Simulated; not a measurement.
# LaSiRu: what a guessed cell relaxes into, part 2 of 3

Where does this trial cell of LaSiRu go when cell and atoms are let free, and does the end survive a random kick?

DFT PBE, scalar-relativistic, plane waves, PAW.

**5. Full relaxation**

The end of the coarse run is made exact in the group found at a tolerance of 0.06 Å and reduced to its primitive cell.

Input file input.yaml:

```yaml
crystal:
  lattice:
    - [4.0060500919, 0.0, 0.0]
    - [0.0, 4.0060500919, 0.0]
    - [0.0, 0.0, 4.6523836283]
  atoms:
    - { symbol: La, position: [0.0, 0.0, 0.0] }
    - { symbol: Si, position: [0.5, 0.5, 0.5] }
    - { symbol: Ru, position: [0.5, 0.5, 0.0] }
basis:
  ecutwfc: 420
kpoints:
  mp_grid: { grid: [12, 12, 10] }
hamiltonian:
  xc: pbe
scf:
  occupations: { method: gaussian, width: 0.1 }
output:
  forces: true
  stress: true
  eigenvalues: true
relax:
  adjacent_minimum: "off"
  f_tol: 0.01
  max_steps: 80
  cell: { stress_tol: 0.05 }
```

Command:

```console
$ dft run input.yaml --threads 1 --pin off --max-ram 2560MiB --backend cpu --events-out ev --progress --plain --runs-dir out
```

What it wrote, cut to the lines that bear on the results:

```text
Warning: RAYON_NUM_THREADS=1 ignored (pool sized by the plan → 1); use --threads N
[...]
Pseudopotentials: kind: paw
Pseudopotential: La, paw, valence charge 11, recommended cutoff 420 eV (normal), La.paw
Pseudopotential: Si, paw, valence charge 4, recommended cutoff 420 eV (normal), Si.paw
Pseudopotential: Ru, paw, valence charge 16, recommended cutoff 420 eV (normal), Ru.paw
Functional definition: PBE
[...]
Crystal: 3 atoms, lattice volume = 74.663 Å³
[...]
  cell:  # Å, volume = 75.1466 Å³
    - [4.016226793352106, -1.1451633891807646e-34, 1.5574222092858398e-33]
    - [6.870980335084588e-35, 4.016226793352106, 2.290326778361529e-35]
    - [1.5959079735898988e-33, 2.6598466226498313e-35, 4.658789097374065]
  atoms:
    - { symbol: La, position: [-5.2056788359272e-34, -5.0078680480300125e-37, 3.2944368572595385e-83] }
    - { symbol: Si, position: [0.5, 0.5, 0.5] }
    - { symbol: Ru, position: [0.5, 0.5, 2.1382117680737565e-50] }
```

It took 68 s on 1 thread of Arm Neoverse V1, shared host; peak memory 0.52 GiB.

Relaxation path:

| step | E - E(step 1) (eV/cell) | largest force component (eV/Å) | pressure (GPa) | volume (Å³) |
| --- | --- | --- | --- | --- |
| 1 | 0.0000 | 0.0000 | 0.48 | 74.66 |
| 2 | -0.0003 | 0.0000 | -0.25 | 75.44 |
| 3 | -0.0006 | 0.0000 | 0.00 | 75.15 |
| 4 | -0.0007 | 0.0000 | 0.00 | 75.15 |

Step 1 is the start. Step 4 repeats the geometry before it on a plane-wave basis chosen anew for that cell, so its energy need not be comparable with the rows above.

|  | before | after | change |
| --- | --- | --- | --- |
| a (Å) | 4.006 | 4.016 | +0.3 % |
| b (Å) | 4.006 | 4.016 | +0.3 % |
| c (Å) | 4.652 | 4.659 | +0.1 % |
| volume (Å³/atom) | 24.89 | 25.05 | +0.6 % |
| shortest distance (Å) | 2.326 | 2.329 | +0.1 % |
| space group (0.01 Å) | P4/mmm | P4/mmm | same |

Forces and stress were held to the start's 16 operations: a distortion of lower symmetry was not tested.

**6. Changing settings: hubbard.sites [{species: Ru, l: d, u_eff: 4.0}], hubbard.double_counting fll, scf.algorithm density_mixing**

Input file input.yaml:

```yaml
crystal:
  lattice:
    - [4.0162267934, 0.0, 0.0]
    - [0.0, 4.0162267934, 0.0]
    - [0.0, 0.0, 4.6587890974]
  atoms:
    - { symbol: La, position: [0.0, 0.0, 0.0] }
    - { symbol: Si, position: [0.5, 0.5, 0.5] }
    - { symbol: Ru, position: [0.5, 0.5, 0.0] }
basis:
  ecutwfc: 420
kpoints:
  mp_grid: { grid: [12, 12, 10] }
hamiltonian:
  xc: pbe
  hubbard: { sites: [{ species: Ru, l: d, u_eff: 4.0 }], double_counting: fll }
scf:
  occupations: { method: gaussian, width: 0.1 }
  algorithm: density_mixing
output:
  forces: true
  eigenvalues: true
  stress: true
```

Command:

```console
$ dft run input.yaml --threads 1 --pin off --max-ram 2560MiB --backend cpu --events-out ev --progress --plain --runs-dir out
```

What it wrote, cut to the lines that bear on the results:

```text
Warning: RAYON_NUM_THREADS=1 ignored (pool sized by the plan → 1); use --threads N
La: projections on atomic orbitals take those of the free atom [Kr 4d10] 4f0 5s2 5p6 5d1 6s2, of charge +0.00 (hamiltonian.pseudopotentials.projection_atoms); the dataset's partial waves leave at most 1.9e-5 of an orbital's norm unspanned inside its sphere
[...]
--- Stress (GPa, compression-positive) ---
        0.959675       0.000000       0.000000
        0.000000       0.959675       0.000000
        0.000000       0.000000      -1.319957
  P = ⅓ Tr σ = 0.1998 GPa (1.998 kbar)
--- Band table (eV; the first three rows and the last of 168) ---
  k-point 0: bands = ["-59.9905", "-30.3884", "-30.0046", "-30.0046", "-21.3852", "-5.1952", "-4.9309", "-4.9309", "2.2528", "7.0360", "7.7338", "7.8817", "8.8080", "8.8080", "10.4009", "11.1830", "11.6057", "11.6057", "13.2803", "13.3791"]
[...]
Occupation matrices written to <dir>
```

Wall time 28 s (1 thread of Arm Neoverse V1, shared host); peak memory 0.75 GiB.

```csv
run,ending,energy change,pressure (GPa),gap (eV),force (eV/Å),cycles,time
step 5,converged,0,0.0,0.00,0.00,-,68 s
variant,converged,+1.18 eV/atom (U changed: no physical gain or loss),0.2,0.00,0.00,11,28 s
```

Changing the Hubbard U and solver moves the energy by +1.18 eV/atom. The U term adds an energy of its own, so the shift says nothing about which run is better.

**7. Kick test: the unmoved cell on a coarse mesh**

Input file input.yaml:

```yaml
crystal:
  lattice:
    - [4.0162267934, 0.0, 0.0]
    - [0.0, 4.0162267934, 0.0]
    - [0.0, 0.0, 9.3175781947]
  atoms:
    - { symbol: La, position: [1.0, 1.0, 0.0] }
    - { symbol: La, position: [1.0, 1.0, 0.5] }
    - { symbol: Si, position: [0.5, 0.5, 0.25] }
    - { symbol: Si, position: [0.5, 0.5, 0.75] }
    - { symbol: Ru, position: [0.5, 0.5, 0.0] }
    - { symbol: Ru, position: [0.5, 0.5, 0.5] }
basis:
  ecutwfc: 420
kpoints:
  mp_grid: { grid: [6, 6, 4] }
hamiltonian:
  xc: pbe
scf:
  occupations: { method: gaussian, width: 0.2 }
  lower_state_search: "off"
output:
  forces: true
  stress: true
  eigenvalues: true
```

Command:

```console
$ dft run input.yaml --threads 1 --pin off --max-ram 2560MiB --backend cpu --events-out ev --progress --plain --runs-dir out
```

What it wrote, cut to the lines that bear on the results:

```text
Warning: RAYON_NUM_THREADS=1 ignored (pool sized by the plan → 1); use --threads N
[...]
[... 5 set-up lines as earlier in the session ...]
[...]
Crystal: 6 atoms, lattice volume = 150.293 Å³
[...]
  atom   3  Si     0.00000000     0.00000000     0.00000000
  atom   4  Si     0.00000000     0.00000000     0.00000000
  atom   5  Ru    -0.00000000     0.00000000     0.00000000
  atom   6  Ru    -0.00000000     0.00000000     0.00000000
[...]
--- Stress (GPa, compression-positive) ---
       -0.189946       0.000000       0.000000
        0.000000      -0.189946       0.000000
        0.000000       0.000000       0.110817
  P = ⅓ Tr σ = -0.0897 GPa (-0.897 kbar)
--- Band table (eV; the first three rows and the last of 30) ---
[...]
```

Run time: 13 s. Hardware: 1 thread of Arm Neoverse V1, shared host; peak memory 0.46 GiB.

The cell holds 6 atoms, 2 times the relaxed one.

(Part 2 of 3 ends here.)
